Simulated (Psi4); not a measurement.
# HBr (hydrogen bromide) at CAM-B3LYP/cc-pVTZ

What is the vertical singlet–triplet gap of HBr (hydrogen bromide) at CAM-B3LYP/cc-pVTZ? Input form: a Python script.

The calculation is run with Psi4 1.11.

**Experimental background.**

NIST CCCBDB quotes, for the gas: dipole moment 0.83 D.

The results are compared with them further down.

**1. The structure to begin with**

The species is HBr (2 atoms), meant as a singlet with charge 0. SMILES: `Br`. The shape is that of a PBE0-D4/def2-TZVP optimisation.

Bond lengths: Br1–H2 1.420 Å.

**2. Energy and gradient at CAM-B3LYP/cc-pVTZ**

Input file job.py:

```python
import psi4

psi4.set_memory('2200 MB')
psi4.set_num_threads(1)
psi4.set_output_file('run.log', False)

geom = psi4.geometry("""
0 1
Br    -1.13992059     0.41188471    -0.57646095
H      1.13992059    -0.41188471     0.57646095
units bohr
symmetry c1
no_reorient
no_com
""")

options = {'basis': 'cc-pVTZ', 'puream': True, 'e_convergence': 1e-09, 'd_convergence': 1e-08, 'scf_type': 'pk', 'dft_radial_points': 99, 'dft_spherical_points': 590}
psi4.set_options(options)

energy_value, wavefunction = psi4.gradient('cam-b3lyp', return_wfn=True)
psi4.oeprop(wavefunction, 'QUADRUPOLE', 'MULLIKEN_CHARGES', 'DIPOLE')
print('gradient / Eh bohr^-1')
print(energy_value.np.round(6))
print(f'energy = {wavefunction.energy():.10f} Eh')
for k, v in sorted(psi4.core.scalar_variables().items()):
    print(f'{k:45s} {v:18.10f}')
```

Run with:

```sh
$ python job.py
```

run.log, cut to the lines that bear on the results:

```text
[...]
  Running in c1 symmetry.
[...]
  Nuclear repulsion =   13.038750043586015
[...]
  Multiplicity = 1
[...]
  Nalpha       = 18
  Nbeta        = 18
[...]
    Number of basis functions: 57
[...]
   @RKS iter   1: -2574.68008903948748   -1.27519e+00   1.98508e-02 ADIIS/DIIS
[...]
   @RKS iter   9: -2574.93061818920160   -3.18323e-12   2.51376e-09 DIIS
[...]
    Orbital Energies [Eh]
    ---------------------
    Doubly Occupied:
       1A   -482.937902     2A    -62.580748     3A    -56.398517
       4A    -56.395113     5A    -56.395113     6A     -8.781164
       7A     -6.611639     8A     -6.600288     9A     -6.600288
      10A     -2.729137    11A     -2.725424    12A     -2.725424
      13A     -2.716478    14A     -2.716478    15A     -0.879415
      16A     -0.509513    17A     -0.372341    18A     -0.372341
[...]
  @RKS Final Energy: -2574.93061818920160
   => Energetics <=
    Nuclear Repulsion Energy =             13.0387500435860151
    One-Electron Energy =               -3608.3449396157866431
    Two-Electron Energy =                1092.1224397077980939
    DFT Exchange-Correlation Energy =     -71.7468683247990384
    Empirical Dispersion Energy =           0.0000000000000000
    VV10 Nonlocal Energy =                  0.0000000000000000
    Total Energy =                      -2574.9306181892015957
[...]
  -Total Gradient:
     Atom            X                  Y                   Z
    ------   -----------------  -----------------  -----------------
       1       -0.000430416031     0.000155521117    -0.000217662541
       2        0.000430435668    -0.000155528264     0.000217672491
[...]
 Multipole Moments:
 ------------------------------------------------------------------------------------
     Multipole            Electronic (a.u.)      Nuclear  (a.u.)        Total (a.u.)
 ------------------------------------------------------------------------------------
 L = 1.  Multiply by 2.5417464519 to convert [e a0] to [Debye]
 Dipole X            :         39.0781072          -38.7573001            0.3208071
 Dipole Y            :        -14.1199966           14.0040801           -0.1159165
 Dipole Z            :         19.7619053          -19.5996723            0.1622330
 Magnitude           :                                                    0.3777213
 L = 2.  Multiply by 1.3450342976 to convert [e a0^2] to [Debye ang]
 Quadrupole XX       :        -60.0937193           46.7790823          -13.3146370
 Quadrupole XY       :         16.3553139          -16.9025710           -0.5472571
[...]
  Mulliken Charges: (a.u.)
   Center  Symbol    Alpha    Beta     Spin     Total
       1    BR    17.56266 17.56266  0.00000 -0.12532
       2     H     0.43734  0.43734  0.00000  0.12532
   Total alpha = 18.00000, Total beta = 18.00000, Total charge = -0.00000
```

Standard output:

```text
gradient / Eh bohr^-1
[[-0.00043   0.000156 -0.000218]
 [ 0.00043  -0.000156  0.000218]]
energy = -2574.9306181892 Eh
CURRENT ENERGY                                  -2574.9306181892
CURRENT REFERENCE ENERGY                        -2574.9306181892
DD SOLVATION ENERGY                                 0.0000000000
DFT FUNCTIONAL TOTAL ENERGY                     -2574.9306181892
DFT TOTAL ENERGY                                -2574.9306181892
DFT VV10 ENERGY                                     0.0000000000
DFT XC ENERGY                                     -71.7468683248
GRID ELECTRONS ALPHA                               17.9999999992
GRID ELECTRONS BETA                                17.9999999992
GRID ELECTRONS TOTAL                               35.9999999984
NUCLEAR REPULSION ENERGY                           13.0387500436
ONE-ELECTRON ENERGY                             -3608.3449396158
PCM POLARIZATION ENERGY                             0.0000000000
PE ENERGY                                           0.0000000000
SCF ITERATION ENERGY                            -2574.9306181892
SCF ITERATIONS                                      9.0000000000
SCF TOTAL ENERGY                                -2574.9306181892
TWO-ELECTRON ENERGY                              1092.1224397078
XC GRID RADIAL POINTS                              99.0000000000
XC GRID SPHERICAL POINTS                          590.0000000000
XC GRID TOTAL POINTS                           109098.0000000000
```

It took 1.7 min on 1 thread of Intel Xeon at 2.70GHz, shared host; peak memory 1.2 GiB.

**3. The triplet, same level**

Input file run.py:

```python
import psi4

psi4.set_memory('2200 MB')
psi4.set_num_threads(1)
psi4.core.set_output_file('brh.out', False)

molecule = psi4.geometry("""
0 3
Br
H 1 1.420474
symmetry c1
no_reorient
no_com
""")

psi4.set_options({
    'basis': 'cc-pVTZ',
    'reference': 'uks',
    'puream': True,
    'e_convergence': 1e-09,
    'd_convergence': 1e-08,
    'scf_type': 'pk',
    'dft_radial_points': 99,
    'dft_spherical_points': 590,
    'maxiter': 100,
})

energy_value = psi4.gradient('cam-b3lyp', molecule=molecule)
print('gradient / Eh bohr^-1')
print(energy_value.np.round(6))
```

Run with:

```sh
$ python run.py
```

brh.out, cut to the lines that bear on the results:

```text
[...]
  Running in c1 symmetry.
[...]
  Nuclear repulsion =   13.038747892217669
[...]
  Multiplicity = 3
[...]
  Nalpha       = 19
  Nbeta        = 17
[...]
    Number of basis functions: 57
[...]
   @UKS iter   1: -2574.52525425663680   -1.12036e+00   1.80488e-02 ADIIS/DIIS
[...]
   @UKS iter  10: -2574.69723576269780   -1.31877e-11   8.42871e-09 DIIS
[...]
   @S^2 Observed:                2.003664041E+00
[...]
  @UKS Final Energy: -2574.69723576269780
   => Energetics <=
    Nuclear Repulsion Energy =             13.0387478922176694
    One-Electron Energy =               -3605.7479519248290671
    Two-Electron Energy =                1089.7505954666910384
    DFT Exchange-Correlation Energy =     -71.7386271967771592
    Empirical Dispersion Energy =           0.0000000000000000
    VV10 Nonlocal Energy =                  0.0000000000000000
    Total Energy =                      -2574.6972357626973462
[...]
 Multipole Moments:
 ------------------------------------------------------------------------------------
     Multipole            Electronic (a.u.)      Nuclear  (a.u.)        Total (a.u.)
 ------------------------------------------------------------------------------------
 L = 1.  Multiply by 2.5417464519 to convert [e a0] to [Debye]
 Dipole X            :          0.0000000            0.0000000            0.0000000
 Dipole Y            :         -0.0000000            0.0000000           -0.0000000
 Dipole Z            :         -2.0162286            1.4657920           -0.5504367
 Magnitude           :                                                    0.5504367
[...]
  -Total Gradient:
     Atom            X                  Y                   Z
    ------   -----------------  -----------------  -----------------
       1        0.000000000000    -0.000000000001     0.149793973266
       2        0.000000000000    -0.000000000000    -0.149793959477
[...]
```

The script printed:

```text
gradient / Eh bohr^-1
[[ 0.       -0.        0.149794]
 [ 0.       -0.       -0.149794]]
```

Wall time 89 s (1 thread of Intel Xeon at 2.70GHz, shared host); peak memory 1.2 GiB.

**4. Summary of results**

Level: CAM-B3LYP/cc-pVTZ.

| quantity | value |
| --- | --- |
| singlet: total energy | -2574.93062 Eh |
| singlet: dipole moment | 0.96 D |
| singlet: HOMO energy | -10.13 eV |
| singlet: LUMO energy | 0.76 eV |
| singlet: HOMO–LUMO gap | 10.89 eV |
| singlet: largest force on an atom | 0.026 eV/Å |
| triplet: total energy | -2574.69724 Eh |
| triplet: dipole moment | 1.40 D |
| triplet: HOMO energy (highest over α and β) | -4.02 eV |
| triplet: ⟨S²⟩ | 2.004 |
| triplet: largest force on an atom | 7.703 eV/Å |
| vertical energy of the triplet above the singlet | 6.351 eV |

What this shows: At this shape the triplet lies 6.35 eV (613 kJ/mol) above the singlet. At CAM-B3LYP/cc-pVTZ: Experiment gives 0.83 D for the dipole moment (NIST CCCBDB), so the computed value is 0.13 D (16 %) too high.
